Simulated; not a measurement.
**TiAl3: tests of the settings**

Aim, for TiAl3: see how the occupation rule and width moves the results.

Method: DFT PBE, scalar-relativistic, plane waves, PAW.

1 further run of the same task is left out (for a known fault of the program).

### 1 The structure to begin with

Symmetry: Pmm2, No. 25, orthorhombic system. Conventional cell: a = 2.840 Å, b = 4.681 Å, c = 4.901 Å, α = 90.00°, β = 90.00°, γ = 90.00°. Ti (site symmetry mm2) has 10 Al at 2.83 to 2.85 Å and 2 Ti at 2.84 Å as nearest neighbours. Al (site symmetry mm2) is surrounded by 4 Ti at 2.83 to 2.84 Å and 8 Al at 2.84 to 2.86 Å. Around Al (site symmetry mm2) lie 8 Al at 2.81 to 2.86 Å and 4 Ti at 2.85 Å. Al (site symmetry mm2) is surrounded by 10 Al at 2.81 to 2.86 Å and 2 Ti at 2.85 Å.

Coordinates:

```
CELL_PARAMETERS angstrom
2.83968 0.00000 0.00000
0.00000 4.68126 0.00000
0.00000 0.00000 4.90074
ATOMIC_POSITIONS crystal
Ti 0.00000 0.50000 0.16592
Al 0.50000 0.50000 0.66727
Al 0.50000 0.00000 0.33091
Al 0.00000 0.00000 0.83590
```

Source of the structure: the Materials Project (structure only). It is taken as it stands there.

### 2 The base run, which the others are set against

Input file input.yaml:

```yaml
crystal:
  lattice:
    - [2.839677, 0.0, 0.0]
    - [0.0, 4.681264, 0.0]
    - [0.0, 0.0, 4.900742]
  atoms:
    - { symbol: Ti, position: [0.0, 0.5, 0.165916] }
    - { symbol: Al, position: [0.5, 0.5, 0.667271] }
    - { symbol: Al, position: [0.5, 0.0, 0.330912] }
    - { symbol: Al, position: [0.0, 0.0, 0.8359] }
basis:
  ecutwfc: 420
kpoints:
  mp_grid: { grid: [14, 10, 10] }
hamiltonian:
  xc: pbe
scf:
  occupations: { method: gaussian, width: 0.1 }
output:
  forces: true
  stress: true
  eigenvalues: true
  populations: true
```

Its results, from an earlier run: -1028.2836 eV/atom at zero smearing, pressure -0.05 GPa, largest force 0.045 eV/Å, no gap on the mesh, in 6 SCF cycles and 64 s.

### 3 Occupation rule and width set to Gaussian 0.02 eV

Changes to input.yaml since step 2:

```diff
@@ -17,3 +17,3 @@
 scf:
-  occupations: { method: gaussian, width: 0.1 }
+  occupations: { method: gaussian, width: 0.02 }
 output:
@@ -22,2 +22 @@
   eigenvalues: true
-  populations: true
```

Run with:

```sh
dft run input.yaml --threads 1 --pin off --max-ram 2560MiB --backend cpu --events-out ev --progress --plain --runs-dir out
```

The log of the run, cut to the lines that bear on the results:

```text
Warning: RAYON_NUM_THREADS=1 ignored (pool sized by the plan → 1); use --threads N
[...]
Pseudopotentials: kind: paw
Pseudopotential: Ti, paw, valence charge 12, recommended cutoff 420 eV (normal), Ti.paw
Pseudopotential: Al, paw, valence charge 3, recommended cutoff 420 eV (normal), Al.paw
Functional definition: PBE
[...]
Crystal: 4 atoms, lattice volume = 65.147 Å³
Basis set: ecut = 420 eV, 1279 PW (Γ), exchange–correlation on 40×64×72 points (8 copies of the dense FFT grid, shifted against one another)
Bands: 15, of which v1, the nominal top of the filled ones, is band 11 counted from 1 (10 counted from 0)
Symmetry: 4 space group operations
Space group: Pmm2 (ITA 25), of the structure as read, at distance tolerance 4.0e-5 Å
k-points: 288 of 1400 (time reversal used)
[...]
SCF iter   1: F=—  HF=-4113.137382 eV  |F-HF|=—  |Δ(HF+E_count)|=         —  Δρ=2.99e-3  dr2=1.12e-2  ethr=1.77e-3  ⟨swp⟩=6.3  Hψ=26531  notcnv=0
[...]
SCF iter   6: F=-4113.134881 eV  HF=-4113.134881 eV  |F-HF|=6.31e-9  |Δ(HF+E_count)|=   4.35e-8  Δρ=3.26e-6  dr2=7.86e-9  ethr=4.76e-10  ⟨swp⟩=4.9  Hψ=14116  notcnv=0
[...]
SCF converged after 6 iterations
Free energy (F): -4113.134881 eV
[...]
E sigma→0 (E₀):  -4113.134709 eV
Entropy (-TS):   -0.000344 eV (-0.086 meV/atom)
Fermi energy:    9.345142 eV
[...]
--- Forces (eV/Å), atoms counted from 1 ---
  atom   1  Ti     0.00000000     0.00000000    -0.04469910
  atom   2  Al     0.00000000     0.00000000    -0.00187393
  atom   3  Al     0.00000000     0.00000000     0.02446478
  atom   4  Al     0.00000000     0.00000000     0.02208889
[...]
--- Stress (GPa, compression-positive) ---
       -1.505720       0.000000       0.000000
        0.000000       0.668284       0.000000
        0.000000       0.000000       0.645173
  P = ⅓ Tr σ = -0.0641 GPa (-0.641 kbar)
--- Band table (eV; the first three rows and the last of 288) ---
  k-point 0: bands = ["-47.1441", "-23.4794", "-23.4715", "-23.1135", "-0.7735", "4.2826", "5.5217", "5.8687", "6.7214", "8.5848", "8.9752", "11.6938", "11.7563", "12.0590", "12.1426"]
[...]
```

Run time: 52 s. Hardware: 1 thread of AMD EPYC (Zen 3), shared host; peak memory 0.59 GiB.

Read-out: -1028.2837 eV/atom at zero smearing, pressure -0.06 GPa, largest force 0.045 eV/Å and no gap on the mesh.

### 4 Occupation rule and width set to Gaussian 0.05 eV

Changes to input.yaml since step 3:

```diff
@@ -17,3 +17,3 @@
 scf:
-  occupations: { method: gaussian, width: 0.02 }
+  occupations: { method: gaussian, width: 0.05 }
 output:
```

Run with:

```sh
dft run input.yaml --threads 1 --pin off --max-ram 2560MiB --backend cpu --events-out ev --progress --plain --runs-dir out
```

The log of the run, cut to the lines that bear on the results:

```text
[...]
SCF converged after 6 iterations
Free energy (F): -4113.136070 eV
[...]
E sigma→0 (E₀):  -4113.134470 eV
Entropy (-TS):   -0.003201 eV (-0.800 meV/atom)
Fermi energy:    9.344045 eV
[...]
--- Forces (eV/Å), atoms counted from 1 ---
  atom   1  Ti     0.00000000     0.00000000    -0.04483074
  atom   2  Al     0.00000000     0.00000000    -0.00151316
  atom   3  Al     0.00000000     0.00000000     0.02842102
  atom   4  Al     0.00000000     0.00000000     0.01790376
[...]
--- Stress (GPa, compression-positive) ---
       -1.447591       0.000000       0.000000
        0.000000       0.630340       0.000000
        0.000000       0.000000       0.640302
  P = ⅓ Tr σ = -0.0590 GPa (-0.590 kbar)
--- Band table (eV; the first three rows and the last of 288) ---
  k-point 0: bands = ["-47.1448", "-23.4807", "-23.4721", "-23.1139", "-0.7733", "4.2822", "5.5219", "5.8689", "6.7217", "8.5843", "8.9750", "11.6935", "11.7554", "12.0589", "12.1423"]
[...]
```

Wall time 50 s (1 thread of AMD EPYC (Zen 3), shared host); peak memory 0.59 GiB.

Result: -1028.2836 eV/atom at zero smearing, pressure -0.06 GPa, largest force 0.045 eV/Å and no gap on the mesh.

### 5 Occupation rule and width: Gaussian 0.2 eV

Changes to input.yaml since step 4:

```diff
@@ -17,3 +17,3 @@
 scf:
-  occupations: { method: gaussian, width: 0.05 }
+  occupations: { method: gaussian, width: 0.2 }
 output:
```

Run with:

```sh
dft run input.yaml --threads 1 --pin off --max-ram 2560MiB --backend cpu --events-out ev --progress --plain --runs-dir out
```

The log of the run, cut to the lines that bear on the results:

```text
Warning: RAYON_NUM_THREADS=1 ignored (pool sized by the plan → 1); use --threads N
[...]
[... 4 set-up lines as earlier in the session ...]
[...]
Crystal: 4 atoms, lattice volume = 65.147 Å³
Basis set: ecut = 420 eV, 1279 PW (Γ), exchange–correlation on 40×64×72 points (8 copies of the dense FFT grid, shifted against one another)
Bands: 15, of which v1, the nominal top of the filled ones, is band 11 counted from 1 (10 counted from 0)
[... 2 set-up lines as earlier in the session ...]
k-points: 288 of 1400 (time reversal used)
[...]
SCF iter   1: F=—  HF=-4113.164690 eV  |F-HF|=—  |Δ(HF+E_count)|=         —  Δρ=3.10e-3  dr2=1.16e-2  ethr=1.77e-3  ⟨swp⟩=5.4  Hψ=24328  notcnv=0
[...]
SCF iter   6: F=-4113.162201 eV  HF=-4113.162201 eV  |F-HF|=8.52e-9  |Δ(HF+E_count)|=   4.40e-8  Δρ=3.61e-6  dr2=1.01e-8  ethr=4.76e-10  ⟨swp⟩=4.8  Hψ=17631  notcnv=0
[...]
SCF converged after 6 iterations
Free energy (F): -4113.162201 eV
[...]
E sigma→0 (E₀):  -4113.134495 eV
Entropy (-TS):   -0.055410 eV (-13.853 meV/atom)
Fermi energy:    9.354291 eV
[...]
--- Forces (eV/Å), atoms counted from 1 ---
  atom   1  Ti     0.00000000     0.00000000    -0.05005024
  atom   2  Al     0.00000000     0.00000000     0.00181605
  atom   3  Al     0.00000000     0.00000000     0.04172829
  atom   4  Al     0.00000000     0.00000000     0.00648815
[...]
--- Stress (GPa, compression-positive) ---
       -1.114697       0.000000       0.000000
        0.000000       0.464054       0.000000
        0.000000       0.000000       0.644034
  P = ⅓ Tr σ = -0.0022 GPa (-0.022 kbar)
--- Band table (eV; the first three rows and the last of 288) ---
  k-point 0: bands = ["-47.1454", "-23.4786", "-23.4717", "-23.1189", "-0.7722", "4.2817", "5.5227", "5.8700", "6.7217", "8.5848", "8.9715", "11.6901", "11.7531", "12.0585", "12.1422"]
[...]
```

It took 47 s on 1 thread of AMD EPYC (Zen 3), shared host; peak memory 0.59 GiB.

Read-out: -1028.2836 eV/atom at zero smearing, pressure 0.00 GPa, largest force 0.050 eV/Å and no gap on the mesh.

### 6 Occupation rule and width: Fermi–Dirac 0.02 eV

Changes to input.yaml since step 5:

```diff
@@ -17,3 +17,3 @@
 scf:
-  occupations: { method: gaussian, width: 0.2 }
+  occupations: { method: fermi_dirac, width: 0.02 }
 output:
```

Run with:

```sh
dft run input.yaml --threads 1 --pin off --max-ram 2560MiB --backend cpu --events-out ev --progress --plain --runs-dir out
```

The log of the run, cut to the lines that bear on the results:

```text
[...]
SCF converged after 6 iterations
Free energy (F): -4113.136191 eV
[...]
E sigma→0 (E₀):  -4113.134488 eV
Entropy (-TS):   -0.003406 eV (-0.851 meV/atom)
Fermi energy:    9.344149 eV
[...]
--- Forces (eV/Å), atoms counted from 1 ---
  atom   1  Ti     0.00000000     0.00000000    -0.04482040
  atom   2  Al     0.00000000     0.00000000    -0.00151838
  atom   3  Al     0.00000000     0.00000000     0.02822344
  atom   4  Al     0.00000000     0.00000000     0.01809642
[...]
--- Stress (GPa, compression-positive) ---
       -1.449344       0.000000       0.000000
        0.000000       0.632671       0.000000
        0.000000       0.000000       0.639730
  P = ⅓ Tr σ = -0.0590 GPa (-0.590 kbar)
--- Band table (eV; the first three rows and the last of 288) ---
  k-point 0: bands = ["-47.1448", "-23.4806", "-23.4721", "-23.1140", "-0.7733", "4.2822", "5.5218", "5.8689", "6.7217", "8.5843", "8.9749", "11.6934", "11.7554", "12.0589", "12.1423"]
[...]
```

Run time: 65 s. Hardware: 1 thread of AMD EPYC (Zen 3), shared host; peak memory 0.6 GiB.

Read-out: -1028.2836 eV/atom at zero smearing, pressure -0.06 GPa, largest force 0.045 eV/Å and no gap on the mesh.

### 7 Occupation rule and width: Methfessel–Paxton 0.01 eV

Changes to input.yaml since step 6:

```diff
@@ -17,3 +17,3 @@
 scf:
-  occupations: { method: fermi_dirac, width: 0.02 }
+  occupations: { method: methfessel_paxton, width: 0.01 }
 output:
```

Run with:

```sh
dft run input.yaml --threads 1 --pin off --max-ram 2560MiB --backend cpu --events-out ev --progress --plain --runs-dir out
```

The log of the run, cut to the lines that bear on the results:

```text
Warning: RAYON_NUM_THREADS=1 ignored (pool sized by the plan → 1); use --threads N
[...]
[... 4 set-up lines as earlier in the session ...]
[...]
Crystal: 4 atoms, lattice volume = 65.147 Å³
Basis set: ecut = 420 eV, 1279 PW (Γ), exchange–correlation on 40×64×72 points (8 copies of the dense FFT grid, shifted against one another)
Bands: 15, of which v1, the nominal top of the filled ones, is band 11 counted from 1 (10 counted from 0)
[... 2 set-up lines as earlier in the session ...]
k-points: 288 of 1400 (time reversal used)
[...]
Free energy (F): -4113.134719 eV
[...]
E sigma→0 (E₀):  -4113.134719 eV
Entropy (-TS):   -0.000002 eV (-0.001 meV/atom)
Fermi energy:    9.346584 eV
[...]
--- Forces (eV/Å), atoms counted from 1 ---
  atom   1  Ti     0.00000000     0.00000000    -0.04588618
  atom   2  Al     0.00000000     0.00000000    -0.00171788
  atom   3  Al     0.00000000     0.00000000     0.02121289
  atom   4  Al     0.00000000     0.00000000     0.02637253
[...]
--- Stress (GPa, compression-positive) ---
       -1.532115       0.000000       0.000000
        0.000000       0.692557       0.000000
        0.000000       0.000000       0.640704
  P = ⅓ Tr σ = -0.0663 GPa (-0.663 kbar)
--- Band table (eV; the first three rows and the last of 288) ---
  k-point 0: bands = ["-47.1432", "-23.4778", "-23.4710", "-23.1129", "-0.7737", "4.2829", "5.5216", "5.8686", "6.7209", "8.5854", "8.9754", "11.6943", "11.7574", "12.0590", "12.1428"]
[...]
```

Wall time 48 s (1 thread of AMD EPYC (Zen 3), shared host); peak memory 0.59 GiB.

This run gives -1028.2837 eV/atom at zero smearing, pressure -0.07 GPa, largest force 0.046 eV/Å and no gap on the mesh.

### 8 Occupation rule and width: Methfessel–Paxton 0.1 eV

Changes to input.yaml since step 7:

```diff
@@ -17,3 +17,3 @@
 scf:
-  occupations: { method: methfessel_paxton, width: 0.01 }
+  occupations: { method: methfessel_paxton, width: 0.1 }
 output:
```

Run with:

```sh
dft run input.yaml --threads 1 --pin off --max-ram 2560MiB --backend cpu --events-out ev --progress --plain --runs-dir out
```

The log of the run, cut to the lines that bear on the results:

```text
[...]
SCF converged after 6 iterations
Stability not checked: this state was not tested for a lower state beside it, because cold or Methfessel-Paxton smearing, or corrected tetrahedra, fill the levels in a way that the test cannot read (fill_not_monotonic; see scf.lower_state_search)
Free energy (F): -4113.134196 eV
[...]
E sigma→0 (E₀):  -4113.134265 eV
Entropy (-TS):   0.000274 eV (0.068 meV/atom)
Fermi energy:    9.342039 eV
[...]
--- Forces (eV/Å), atoms counted from 1 ---
  atom   1  Ti     0.00000000     0.00000000    -0.04441471
  atom   2  Al     0.00000000     0.00000000    -0.00191123
  atom   3  Al     0.00000000     0.00000000     0.02890584
  atom   4  Al     0.00000000     0.00000000     0.01740125
[...]
--- Stress (GPa, compression-positive) ---
       -1.468661       0.000000       0.000000
        0.000000       0.640825       0.000000
        0.000000       0.000000       0.643955
  P = ⅓ Tr σ = -0.0613 GPa (-0.613 kbar)
--- Band table (eV; the first three rows and the last of 288) ---
  k-point 0: bands = ["-47.1452", "-23.4815", "-23.4722", "-23.1140", "-0.7733", "4.2820", "5.5218", "5.8689", "6.7218", "8.5841", "8.9750", "11.6936", "11.7550", "12.0590", "12.1421"]
[...]
```

Run time: 49 s. Hardware: 1 thread of AMD EPYC (Zen 3), shared host; peak memory 0.59 GiB.

This run gives -1028.2836 eV/atom at zero smearing, pressure -0.06 GPa, largest force 0.044 eV/Å and no gap on the mesh.

(Part 1 of 2 ends here.)
